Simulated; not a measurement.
# Al3NiPd2: one candidate of a structure search

Aim: relax a trial structure of Al3NiPd2 and see where it ends.

Program: an electronic-structure code. Level of theory: DFT PBE, scalar-relativistic, plane waves, PAW. These are calculated values, not measurements.

## Step 1: The starting structure

It takes space group P4/mmm (No. 123, tetragonal). The conventional cell has a = 3.068 Å, b = 3.068 Å, c = 9.203 Å, α = 90.00°, β = 90.00°, γ = 90.00°. Around Al (site symmetry 4mm) lie 4 Pd at 2.66 Å and 4 Ni at 2.66 Å. Al (site symmetry 4/mmm) has 8 Pd at 2.66 Å as nearest neighbours. Ni (site symmetry 4/mmm) is surrounded by 8 Al at 2.66 Å. Around Pd (site symmetry 4mm) lie 8 Al at 2.66 Å.

Coordinates:

```
Al Ni Pd
1.0
     3.06761    0.00000    0.00000
     0.00000    3.06761    0.00000
     0.00000    0.00000    9.20282
Al Ni Pd
3 1 2
Direct
  0.50000 0.50000 0.83333
  0.50000 0.50000 0.16667
  0.50000 0.50000 0.50000
  0.00000 0.00000 0.00000
  0.00000 0.00000 0.66667
  0.00000 0.00000 0.33333
```

The start is an ordering of an alloy on its end members' structure types: elements ordered on the sites of the AlNi type, Ni/Pd on Ni (P4/mmm, No. 123).

## Step 2: Probe: one point on a coarse mesh

input.yaml reads:

```yaml
crystal:
  lattice:
    - [3.06760768, 0.0, 0.0]
    - [0.0, 3.06760768, 0.0]
    - [0.0, 0.0, 9.20282305]
  atoms:
    - { symbol: Al, position: [0.5, 0.5, 0.83333333] }
    - { symbol: Al, position: [0.5, 0.5, 0.16666667] }
    - { symbol: Al, position: [0.5, 0.5, 0.5] }
    - { symbol: Ni, position: [0.0, 0.0, 0.0], spin: 2.0 }
    - { symbol: Pd, position: [0.0, 0.0, 0.66666667] }
    - { symbol: Pd, position: [0.0, 0.0, 0.33333333] }
basis:
  ecutwfc: 420
kpoints:
  mp_grid: { grid: [6, 6, 2] }
hamiltonian:
  xc: pbe
scf:
  occupations: { method: gaussian, width: 0.1 }
  lower_state_search: "off"
output:
  forces: true
  stress: true
  eigenvalues: true
  populations: true
magnetization:
  spin_polarized: true
```

Started as:

```
$ dft run input.yaml --threads 1 --pin off --max-ram 2560MiB --backend cpu --events-out ev --progress --plain --runs-dir out
```

The log of the run, shortened:

```text
[...]
SCF converged after 17 iterations
Magnetization: 0.0000 μB (31.5000 up, 31.5000 down)
Absolute magnetization: 0.0000 μB (∫|ρ↑−ρ↓|, with the PAW one-centre terms)
Spin contamination: 0.0000 ħ² per cell (⟨S²⟩ above its minimum at these occupations)
Per-site moments (μB) at R_I (Å): [(9.02981466926721e-7, 1.0958582849217355), (9.029814669129368e-7, 1.0958582849217355), (1.4097203808153218e-6, 1.0958583068389014), (1.3711571088229064e-5, 1.0958583068389014), (2.5853877942487166e-6, 1.0958582849217355), (2.5853877941501766e-6, [...]
Free energy (F): -21402.309060 eV
[...]
E sigma→0 (E₀):  -21402.297346 eV
Entropy (-TS):   -0.023427 eV (-3.905 meV/atom)
Fermi energy:    13.941337 eV
[...]
  atom   4  Ni    -0.00000000    -0.00000000     0.00000000
  atom   5  Pd     0.00000000     0.00000000     0.07933920
  atom   6  Pd     0.00000000     0.00000000    -0.07933920
[...]
--- Stress (GPa, compression-positive) ---
       -5.437673       0.000000       0.000000
        0.000000      -5.437673       0.000000
        0.000000       0.000000      -6.043283
  P = ⅓ Tr σ = -5.6395 GPa (-56.395 kbar)
--- Band table (eV; the first three rows and the last of 40) ---
[...]
--- Löwdin populations: 6 sites ---
  site symbol       q [e]    m [muB]
     0     Al      3.4073     0.0000
     1     Al      3.4073     0.0000
     2     Al      3.4698     0.0000
     3     Ni     17.4977     0.0000
     4     Pd     17.3604     0.0000
     5     Pd     17.3604     0.0000
  spilling = 0.007889 (of n_electrons = 63.000000)
```

Wall time 16 s (1 thread of Intel Xeon Platinum 8259CL at 2.50GHz (Skylake/Cascade Lake), shared host); peak memory 0.47 GiB.

By site:

```tsv
atom	Löwdin electrons
Al1	3.41
Al2	3.41
Al3	3.47
Ni4	17.50
Pd5	17.36
Pd6	17.36
```

The Löwdin counts miss 0.50 of the 63 electrons, which the atomic orbitals do not span, so they are no charges.

From the probe: pressure -5.6 GPa, largest force 0.98 eV/Å, gap on this mesh none (metal). A cheap, loose relaxation comes first.

## Step 3: A loose first relaxation

input.yaml: that of step 2 with these lines changed.

```diff
@@ -28 +28,6 @@
   spin_polarized: true
+relax:
+  adjacent_minimum: "off"
+  f_tol: 0.04
+  max_steps: 70
+  cell: { stress_tol: 0.4 }
```

Started as:

```
$ dft run input.yaml --threads 1 --pin off --max-ram 2560MiB --backend cpu --events-out ev --progress --plain --runs-dir out
```

The log of the run:

```text
Warning: RAYON_NUM_THREADS=1 ignored (pool sized by the plan → 1); use --threads N
Engine: dft, x86_64-unknown-linux-gnu
Pseudopotentials: kind: paw
Pseudopotential: Al, paw, valence charge 3, recommended cutoff 420 eV (normal), Al.paw
Pseudopotential: Ni, paw, valence charge 18, recommended cutoff 420 eV (normal), Ni.paw
Pseudopotential: Pd, paw, valence charge 18, recommended cutoff 420 eV (normal), Pd.paw
Functional definition: PBE
  parameter kappa = 0.804
  parameter beta = 0.06672455060314922
  exchange = pbe_x(kappa = kappa, mu = beta*pi^2/3)
  correlation = pbe_c(beta = beta)
Crystal: 6 atoms, lattice volume = 86.601 Å³
Basis set: ecut = 420 eV, 1695 PW (Γ), exchange–correlation on 48×48×128 points (8 copies of the dense FFT grid, shifted against one another)
Bands: 39, of which v1, the nominal top of the filled ones, is band 32 counted from 1 (31 counted from 0)
Symmetry: 16 space group operations
Space group: P4/mmm (ITA 123), of the structure as read, at distance tolerance 4.4e-5 Å
Magnetic group: BNS 123.339 (UNI 999), of the structure as read, at distance tolerance 4.4e-5 Å
k-points: 20 of 72
Non-local potential: Al, projectors of the file, l = 0: 2, l = 1: 2, l = 2: 1
Non-local potential: Ni, projectors of the file, l = 0: 3, l = 1: 2, l = 2: 3, l = 3: 1
Non-local potential: Pd, projectors of the file, l = 0: 2, l = 1: 2, l = 2: 2, l = 3: 1
PAW form: soft (Blöchl's): semilocal exchange-correlation on the pseudo side does not see the compensation charge
PAW one-centre angular grid: Al, 110 points (default); XC on 64 Gauss nodes
PAW one-centre angular grid: Ni, 590 points (default); XC on 64 Gauss nodes
PAW one-centre angular grid: Pd, 590 points (default); XC on 64 Gauss nodes
Initial density: superposition of atomic densities (chi_scale 0.1, normalization cell)
Starting moments: Σ|m| = 2 μB on 1 of 6 sites
Initial wavefunctions: pseudopotential atomic-orbital guess
Functional: x = pbe(κ = 0.804, μ = 0.2195149727645171), c = pbe(β = 0.06672455060314922)
SCF iter   1: F=—  HF=-21412.576946 eV  |F-HF|=—  |Δ(HF+E_count)|=         —  Δρ=1.98e-1 (↑1.08e-1 ↓1.98e-1)  dr2=1.18e2  dr2_m=6.56e0  M=0.033 μB ∫|m|=0.312 μB  β_m=0.30  ethr=3.10e-3  ⟨swp⟩=7.0  Hψ=6482  notcnv=0
preconditioner: auto → Kerker (q_TF=auto, 2.587 Å⁻¹)  [metal: Δε(μ)=0.064 eV  Ē_g=7.322 eV  σ=0.100 eV  W_gap=0.34  n_scr=26 (ndim 8)  ℏωp=24.9 eV  f_vac=0.000  D(μ)=1.21/eV (n_scr^D=4)]
spin=Collinear: Kerker preconditioning applied to the charge; magnetization (m = ρ↑ − ρ↓) channel mixes plain (no charge-response kernel on spin).
SCF iter   2: F=—  HF=-21403.270175 eV  |F-HF|=—  |Δ(HF+E_count)|=    9.31e0  Δρ=1.04e-1 (↑1.04e-1 ↓2.80e-2)  dr2=6.71e0  dr2_m=2.16e0  M=0.738 μB ∫|m|=1.059 μB  β_m=0.30  ethr=3.10e-3  ⟨swp⟩=3.8  Hψ=3652  notcnv=0  defer=76
Mixer restart at iter 2: flushing history
spin-set hold released at iteration 2 (the charge has settled, or the pull on large starting moments outlasts its swing): the magnetisation degrees of freedom join the quasi-Newton model from the next iteration; the mixer history was flushed
SCF iter   3: F=—  HF=-21403.070891 eV  |F-HF|=—  |Δ(HF+E_count)|=   1.99e-1  Δρ=1.14e-1 (↑3.15e-2 ↓1.14e-1)  dr2=1.45e1  dr2_m=3.83e0  M=0.231 μB ∫|m|=0.396 μB  β_m=0.33  ethr=3.10e-3  ⟨swp⟩=2.5  Hψ=3380  notcnv=0  defer=76
SCF iter   4: F=—  HF=-21402.462011 eV  |F-HF|=—  |Δ(HF+E_count)|=   6.09e-1  Δρ=5.42e-2 (↑5.42e-2 ↓2.89e-2)  dr2=1.74e0  dr2_m=1.18e0  M=0.519 μB ∫|m|=0.657 μB  β_m=0.20  ethr=3.10e-3  ⟨swp⟩=2.4  Hψ=2712  notcnv=0  defer=84
SCF iter   5: F=—  HF=-21402.373346 eV  |F-HF|=—  |Δ(HF+E_count)|=   8.87e-2  Δρ=3.66e-2 (↑3.66e-2 ↓1.41e-2)  dr2=7.72e-1  dr2_m=4.22e-1  M=0.437 μB ∫|m|=0.527 μB  β_m=0.43  ethr=2.76e-3  ⟨swp⟩=2.0  Hψ=1948  notcnv=0  defer=88
SCF iter   6: F=—  HF=-21402.315018 eV  |F-HF|=—  |Δ(HF+E_count)|=   5.83e-2  Δρ=9.25e-3 (↑9.25e-3 ↓3.99e-3)  dr2=1.15e-1  dr2_m=6.53e-3  M=0.204 μB ∫|m|=0.233 μB  β_m=0.71  ethr=1.22e-3  ⟨swp⟩=2.5  Hψ=2527  notcnv=0  defer=88
SCF iter   7: F=—  HF=-21402.311150 eV  |F-HF|=—  |Δ(HF+E_count)|=   3.87e-3  Δρ=4.27e-3 (↑4.07e-3 ↓4.27e-3)  dr2=5.61e-2  dr2_m=2.94e-4  M=0.102 μB ∫|m|=0.109 μB  β_m=0.69  ethr=1.83e-4  ⟨swp⟩=1.3  Hψ=1806  notcnv=0  defer=90
SCF iter   8: F=—  HF=-21402.310320 eV  |F-HF|=—  |Δ(HF+E_count)|=   8.30e-4  Δρ=3.51e-3 (↑3.04e-3 ↓3.51e-3)  dr2=3.93e-2  dr2_m=1.72e-4  M=0.052 μB ∫|m|=0.055 μB  β_m=0.85  ethr=8.90e-5  ⟨swp⟩=2.0  Hψ=1848  notcnv=0  defer=90
SCF iter   9: F=—  HF=-21402.310654 eV  |F-HF|=—  |Δ(HF+E_count)|=   3.34e-4  Δρ=3.81e-3 (↑2.61e-3 ↓3.81e-3)  dr2=3.69e-2  dr2_m=3.27e-4  M=0.052 μB ∫|m|=0.054 μB  β_m=0.66  ethr=6.24e-5  ⟨swp⟩=1.0  Hψ=1578  notcnv=0  defer=90
SCF iter  10: F=—  HF=-21402.308907 eV  |F-HF|=—  |Δ(HF+E_count)|=   1.75e-3  Δρ=8.05e-4 (↑3.22e-4 ↓8.05e-4)  dr2=2.17e-4  dr2_m=2.42e-4  M=0.056 μB ∫|m|=0.058 μB  β_m=0.66  ethr=5.86e-5  ⟨swp⟩=1.1  Hψ=1478  notcnv=0  defer=90
SCF iter  11: F=—  HF=-21402.308977 eV  |F-HF|=—  |Δ(HF+E_count)|=   6.96e-5  Δρ=7.92e-4 (↑7.92e-4 ↓1.21e-4)  dr2=7.81e-4  dr2_m=1.32e-4  M=0.046 μB ∫|m|=0.047 μB  β_m=0.66  ethr=3.45e-7  ⟨swp⟩=2.0  Hψ=1972  notcnv=0  defer=91
SCF iter  12: F=—  HF=-21402.309095 eV  |F-HF|=—  |Δ(HF+E_count)|=   1.18e-4  Δρ=6.41e-4 (↑6.41e-4 ↓4.07e-4)  dr2=1.11e-3  dr2_m=1.36e-5  M=0.016 μB ∫|m|=0.016 μB  β_m=0.57  ethr=3.45e-7  ⟨swp⟩=2.0  Hψ=2202  notcnv=0  defer=90
SCF iter  13: F=—  HF=-21402.309061 eV  |F-HF|=—  |Δ(HF+E_count)|=   3.32e-5  Δρ=1.29e-4 (↑1.05e-4 ↓1.29e-4)  dr2=4.04e-5  dr2_m=8.28e-7  M=0.000 μB ∫|m|=0.002 μB  β_m=0.63  ethr=3.45e-7  ⟨swp⟩=1.6  Hψ=1661  notcnv=0  defer=90
SCF iter  14: F=—  HF=-21402.309060 eV  |F-HF|=—  |Δ(HF+E_count)|=   1.41e-6  Δρ=2.92e-5 (↑2.92e-5 ↓2.63e-5)  dr2=2.35e-6  dr2_m=1.27e-7  M=0.001 μB ∫|m|=0.001 μB  β_m=0.67  ethr=6.41e-8  ⟨swp⟩=1.9  Hψ=1643  notcnv=0  defer=90
iter 15 did not close the SCF: its close was put off for a magnetic moment that had not settled (scf_convergence_deferred on its scf_iter line)
SCF iter  15: F=-21402.309060 eV  HF=-21402.309060 eV  |F-HF|=7.49e-9  |Δ(HF+E_count)|=   3.58e-8  Δρ=1.03e-5 (↑7.30e-6 ↓1.03e-5)  dr2=4.93e-8  dr2_m=5.10e-8  M=0.001 μB ∫|m|=0.001 μB  β_m=0.83  ethr=1.59e-10  ⟨swp⟩=9.4  Hψ=7264  notcnv=0
iter 16 did not close the SCF: its close was put off for a magnetic moment that had not settled (scf_convergence_deferred on its scf_iter line)
SCF iter  16: F=-21402.309060 eV  HF=-21402.309060 eV  |F-HF|=4.76e-8  |Δ(HF+E_count)|=   7.81e-8  Δρ=4.42e-6 (↑3.81e-6 ↓4.42e-6)  dr2=5.09e-8  dr2_m=1.02e-9  M=0.000 μB ∫|m|=0.000 μB  β_m=0.92  ethr=7.83e-11  ⟨swp⟩=2.2  Hψ=5223  notcnv=0
iter 17 did not close the SCF: its close was put off until two iterations running show no level that it waits for move by more than its bar (scf_convergence_deferred on its scf_iter line)
SCF iter  17: F=-21402.309060 eV  HF=-21402.309060 eV  |F-HF|=2.51e-9  |Δ(HF+E_count)|=   1.49e-9  Δρ=8.25e-7 (↑8.25e-7 ↓6.18e-7)  dr2=2.75e-9  dr2_m=3.93e-11  M=0.000 μB ∫|m|=0.000 μB  β_m=0.89  ethr=7.83e-11  ⟨swp⟩=2.0  Hψ=4433  notcnv=0
SCF iter  18: F=-21402.309060 eV  HF=-21402.309060 eV  |F-HF|=1.31e-10  |Δ(HF+E_count)|=  7.28e-11  Δρ=2.19e-7 (↑1.17e-7 ↓2.19e-7)  dr2=1.54e-10  dr2_m=3.78e-12  M=-0.000 μB ∫|m|=0.000 μB  ethr=4.37e-12  ⟨swp⟩=1.4  Hψ=3229  notcnv=0
WARN: the starting moments were not kept: the SCF closed with an absolute magnetisation of 9.4e-6 μB, where they sum to 2 μB in size (1 site). That is at most 0.1 of that sum. Measured as dr2_m measures the in/out step, that magnetisation stands 8.8e-11 eV from none, at or under the dr2_threshold of 1.0e-7 eV: it is no larger than a step whose dr2_m would equal this threshold. The system may hold no moment; this SCF shows only that its start led to no more than that. To try another start: raise the starting moments (crystal.atoms[].spin, magnetization.per_species, magnetization.initial_magnetization, or on a non-collinear deck that types none of these the spinor_matrix: blocks that start its atoms; where the total moment is fixed, keep their sum and leave initial_magnetization as it is; typed ones take the place of any that the run laid by itself, positive ones on a crystal's lanthanoids without a Hubbard term where scf.initial_density.shell_occupations: [] is typed) or, if the notice of its spin-set hold's release reads "site moments contracting" or "site moments show no strong build", lengthen the hold (scf.mixing.spin_hold: { on: { confirm: 4 } }). Each may lead to a state that holds a moment. A second SCF, from the converged charge density, with the starting moments and any scf.initial_density.shell_occupations laid on it anew, would have followed, and was not run: the deck does not ask for one (magnetization.retry_lost_moments is false, the default). To let it run, set magnetization.retry_lost_moments: true and run the deck again, where that key's refused combinations let it; where memory then withholds it, that run's warning says so.
SCF 1 converged in 18 iterations: F = -21402.309060 eV  dr2 = 1.54e-10
relax step   1: F+E_penalty+E_count = -21402.30906002 eV  Δ(F+E_penalty+E_count) = +0.000e0 eV  max|allowed force component| = 9.754e-1 eV/Å  Δτ_max = 0.0000 Å  P = -5.640 GPa  Ω = 86.601 Å³  (18 SCF iters, dr2 threshold 1.00e-7 eV, accepted)
[... from here on, the SCF cycles and remarks between the steps are left out ...]
relax step   2: F+E_penalty+E_count = -21402.54764119 eV  Δ(F+E_penalty+E_count) = -2.386e-1 eV  max|allowed force component| = 7.819e-2 eV/Å  Δτ_max = 0.1331 Å  P = +0.227 GPa  Ω = 82.467 Å³  energy of the carried Pulay correction = +1.518e-3 eV  (12 SCF iters, dr2 threshold 6.00e-7 eV, accepted)
relax step   3: F+E_penalty+E_count = -21402.55078059 eV  Δ(F+E_penalty+E_count) = -3.139e-3 eV  max|allowed force component| = 7.735e-3 eV/Å  Δτ_max = 0.0107 Å  P = -0.043 GPa  Ω = 82.614 Å³  energy of the carried Pulay correction = +1.463e-3 eV  (10 SCF iters, dr2 threshold 6.00e-7 eV, accepted)
relax step   4: F+E_penalty+E_count = -21402.54914336 eV  Δ(F+E_penalty+E_count) = +1.637e-3 eV  max|allowed force component| = 4.092e-1 eV/Å  Δτ_max = 0.0553 Å  P = -1.165 GPa  Ω = 83.329 Å³  energy of the carried Pulay correction = +1.195e-3 eV  (13 SCF iters, dr2 threshold 6.00e-7 eV, rejected (line search))
relax step   5: F+E_penalty+E_count = -21402.55798341 eV  Δ(F+E_penalty+E_count) = -7.203e-3 eV  max|allowed force component| = 9.391e-2 eV/Å  Δτ_max = 0.0173 Å  P = -0.568 GPa  Ω = 82.904 Å³  energy of the carried Pulay correction = +1.354e-3 eV  (13 SCF iters, accepted)
relax step   6: F+E_penalty+E_count = -21402.55969087 eV  Δ(F+E_penalty+E_count) = -1.707e-3 eV  max|allowed force component| = 9.437e-2 eV/Å  Δτ_max = 0.0023 Å  P = -0.246 GPa  Ω = 82.745 Å³  energy of the carried Pulay correction = +1.413e-3 eV  (10 SCF iters, dr2 threshold 6.00e-7 eV, accepted)
relax step   7: F+E_penalty+E_count = -21402.56146155 eV  Δ(F+E_penalty+E_count) = -1.771e-3 eV  max|allowed force component| = 7.555e-2 eV/Å  Δτ_max = 0.0032 Å  P = +1.109 GPa  Ω = 82.104 Å³  energy of the carried Pulay correction = +1.655e-3 eV  (13 SCF iters, dr2 threshold 5.57e-7 eV, accepted)
relax step   8: F+E_penalty+E_count = -21402.56440401 eV  Δ(F+E_penalty+E_count) = -2.942e-3 eV  max|allowed force component| = 2.413e-2 eV/Å  Δτ_max = 0.0096 Å  P = -0.353 GPa  Ω = 82.827 Å³  energy of the carried Pulay correction = +1.383e-3 eV  (14 SCF iters, dr2 threshold 6.00e-7 eV, accepted)
relax step   9: F+E_penalty+E_count = -21402.56943789 eV  Δ(F+E_penalty+E_count) = -5.034e-3 eV  max|allowed force component| = 2.088e-2 eV/Å  Δτ_max = 0.0027 Å  P = -0.214 GPa  Ω = 82.771 Å³  energy of the carried Pulay correction = +1.404e-3 eV  (12 SCF iters, dr2 threshold 6.00e-7 eV, accepted)
relax step  10: F+E_penalty+E_count = -21402.55189074 eV  Δ(F+E_penalty+E_count) = +1.755e-2 eV  max|allowed force component| = 3.535e-2 eV/Å  Δτ_max = 0.0069 Å  P = +0.478 GPa  Ω = 82.444 Å³  energy of the carried Pulay correction = +1.526e-3 eV  (12 SCF iters, dr2 threshold 5.15e-7 eV, rejected (line search))
relax step  11: F+E_penalty+E_count = -21402.57100345 eV  Δ(F+E_penalty+E_count) = -1.566e-3 eV  max|allowed force component| = 5.648e-3 eV/Å  Δτ_max = 0.0032 Å  P = -0.012 GPa  Ω = 82.669 Å³  energy of the carried Pulay correction = +1.442e-3 eV  (14 SCF iters, accepted)
relax step  12: F+E_penalty+E_count = -21402.56993596 eV  Δ(F+E_penalty+E_count) = +1.067e-3 eV  max|allowed force component| = 5.442e-3 eV/Å  Δτ_max = 0.0000 Å  P = +0.001 GPa  Ω = 82.669 Å³  stress off target by 8.37e-2 GPa  SCF on the basis re-selected at this cell (its energy is not comparable with the rows above)  (7 SCF iters)
basis re-selected at this cell: Δ(F+E_penalty+E_count) = +1.067e-3 eV, ΔP = +0.013 GPa vs the last step (what re-selecting the basis moved, of the pressure what is left beyond the Pulay correction that the steps carried, after the strain that the cell walked since its last selection, with what the two solves' SCF thresholds leave and, on support functions, any second-order correction that the steps lacked; it is no measure of the basis error at this ecutwfc). The dense FFT grid was sized anew with the basis: this SCF ran on 20×20×72 points, the steps before it on 24×24×64, so part of this shift can come from that change (see relax.cell in the input reference). This SCF's stress stands 8.37e-2 GPa from its target on what of the cell is left free (relax.cell.stress_tol is 4.00e-1 GPa) and its largest allowed force component is 5.44e-3 eV/Å (relax.f_tol is 4.00e-2 eV/Å): within both
SCF converged after 7 iterations
Magnetization: -0.0000 μB (31.5000 up, 31.5000 down)
Absolute magnetization: 0.0000 μB (∫|ρ↑−ρ↓|, with the PAW one-centre terms)
Spin contamination: 0.0000 ħ² per cell (⟨S²⟩ above its minimum at these occupations)
Per-site moments (μB) at R_I (Å): [(-3.607900228726707e-9, 1.0408937202544153), (-3.6079002365196005e-9, 1.0408937202544146), (-2.443637985490737e-9, 1.102548558096542), (-4.5685522364954346e-8, 1.0408937202544146), (-4.2827911961966564e-9, 1.1006986955297178), (-4.282791311054382e-9, 1.100698695529718)]
Free energy (F): -21402.569936 eV
Harris-Foulkes:  -21402.569936 eV  (|F-HF|=1.06e-10)
Internal energy: -21402.551273 eV  (E = F + TS)
E sigma→0 (E₀):  -21402.560605 eV
Entropy (-TS):   -0.018663 eV (-3.110 meV/atom)
Fermi energy:    14.836598 eV
--- Per-component energies (eV) ---
  E_band       = -755.073785
  E_kinetic    = 1388.601318
  E_local      = -9524.260917  (includes V_loc(G=0)·N_el)
  E_nonlocal   = 1099.481740
  E_hartree    = 4054.383306
  E_xc         = -545.965991
  E_vxc        = -625.762460  (∫ρ·V_xc dr)
  E_paw        = -10535.609629  (= ΣΔE_a)
  E_vpaw       = -1201.900506  (= ΣTr[D̂ρ^β])
  E_aug_tail   = 0.000913  (compensation charges beyond the density's cutoff)
  E_ewald      = -7339.182014
  E_smearing   = -0.018663  (= −TS)
  E_closure    = 0.000000  (closes the sum)
  Σ components = -21402.569936   (vs F -21402.569936, Δ=0.00e0)
--- Forces (eV/Å), atoms counted from 1 ---
  atom   1  Al     0.00000000     0.00000000    -0.00527895
  atom   2  Al     0.00000000     0.00000000     0.00527895
  atom   3  Al     0.00000000     0.00000000     0.00000000
  atom   4  Ni    -0.00000000    -0.00000000     0.00000000
  atom   5  Pd     0.00000000     0.00000000    -0.00544192
  atom   6  Pd     0.00000000     0.00000000     0.00544192
  max |Σ_I F_I| component: 8.67e-19 eV/Å
--- Stress (GPa, compression-positive) ---
        0.043709       0.000000       0.000000
        0.000000       0.043709       0.000000
        0.000000       0.000000      -0.083742
  P = ⅓ Tr σ = 0.0012 GPa (0.012 kbar)
--- Band table (eV; the first three rows and the last of 40) ---
  k-point 0 ↑: bands = ["-88.5051", "-70.3449", "-70.3444", "-48.9377", "-48.9377", "-48.8578", "-36.1103", "-36.0984", "-36.0249", "-36.0249", "-36.0241", "-36.0241", "4.1617", "5.7585", "6.0550", "9.3132", "9.4012", "9.7749", "9.9218", "10.7579", "11.5027", "11.5027", "11.7594", "11.7594", "11.8621", "12.4495", "12.4795", "12.9637", "12.9637", "13.2437", "13.5553", "14.0959", "18.0166", "20.2892", "20.2892", "21.9616", "22.4526", "22.4526", "22.5659"]
[... 3 lines left out ...]
--- Relaxed structure (11 steps of the walk, 9 accepted, 1 SCFs on fresh bases) ---
  F+E_penalty+E_count = -21402.56993596 eV   max|allowed force component| = 5.442e-3 eV/Å   (the final SCF, on the basis selected at the relaxed cell)
  cell:  # Å, volume = 82.6695 Å³
    - [2.9380426798921886, 1.4689017640733716e-33, 0.0]
    - [1.4689017640733716e-33, 2.9380426798921886, 0.0]
    - [0.0, 0.0, 9.576989511749192]
  atoms:
    - { symbol: Al, position: [0.5, 0.5, 0.8504469080859225] }
    - { symbol: Al, position: [0.5, 0.5, 0.14955309191407742] }
    - { symbol: Al, position: [0.5, 0.5, 0.5] }
    - { symbol: Ni, position: [1.5015756980234787e-33, 5.9083170737460355e-34, -4.948100272816957e-19] }
    - { symbol: Pd, position: [-8.39903862121744e-34, -5.608249223158344e-34, 0.6755960554958348] }
    - { symbol: Pd, position: [-1.0910350555848187e-33, -3.550947661475366e-35, 0.3244039445041652] }
--- Löwdin populations: 6 sites ---
  site symbol       q [e]    m [muB]
     0     Al      3.3822    -0.0000
     1     Al      3.3822    -0.0000
     2     Al      3.4893    -0.0000
     3     Ni     17.5228    -0.0000
     4     Pd     17.3668    -0.0000
     5     Pd     17.3668    -0.0000
  spilling = 0.007778 (of n_electrons = 63.000000)
```

Wall time 2.7 min (1 thread of Intel Xeon Platinum 8259CL at 2.50GHz (Skylake/Cascade Lake), shared host); peak memory 0.5 GiB.

Relaxation path:

```csv
step,energy from step 1 (eV/cell),largest force component (eV/Å),pressure (GPa),volume (Å³)
1,0.0000,0.9754,-5.64,86.60
2,-0.2386,0.0782,0.23,82.47
3,-0.2417,0.0077,-0.04,82.61
4,-0.2401,0.4092,-1.16,83.33
5,-0.2489,0.0939,-0.57,82.90
6,-0.2506,0.0944,-0.25,82.74
7,-0.2524,0.0755,1.11,82.10
8,-0.2553,0.0241,-0.35,82.83
9,-0.2604,0.0209,-0.21,82.77
10,-0.2428,0.0354,0.48,82.44
11,-0.2619,0.0056,-0.01,82.67
12,-0.2609,0.0054,0.00,82.67
```

Step 1 is the start. Step 12 repeats the geometry before it on a plane-wave basis chosen anew for that cell, so its energy need not be comparable with the rows above. Steps 4, 10 were tried and not accepted.

|  | before | after | change |
| --- | --- | --- | --- |
| a (Å) | 3.068 | 2.938 | -4.2 % |
| b (Å) | 3.068 | 2.938 | -4.2 % |
| c (Å) | 9.203 | 9.577 | +4.1 % |
| volume (Å³/atom) | 14.43 | 13.78 | -4.5 % |
| shortest distance (Å) | 2.657 | 2.523 | -5.0 % |
| space group (0.01 Å) | P4/mmm | P4/mmm | same |

The run keeps the 16 symmetry operations of the start, so it could not have lowered the symmetry.

Site by site:

```tsv
atom	Löwdin electrons
Al1	3.38
Al2	3.38
Al3	3.49
Ni4	17.52
Pd5	17.37
Pd6	17.37
```

The Löwdin counts miss 0.49 of the 63 electrons, which the atomic orbitals do not span, so they are no charges.

[end of part 1 of 2]
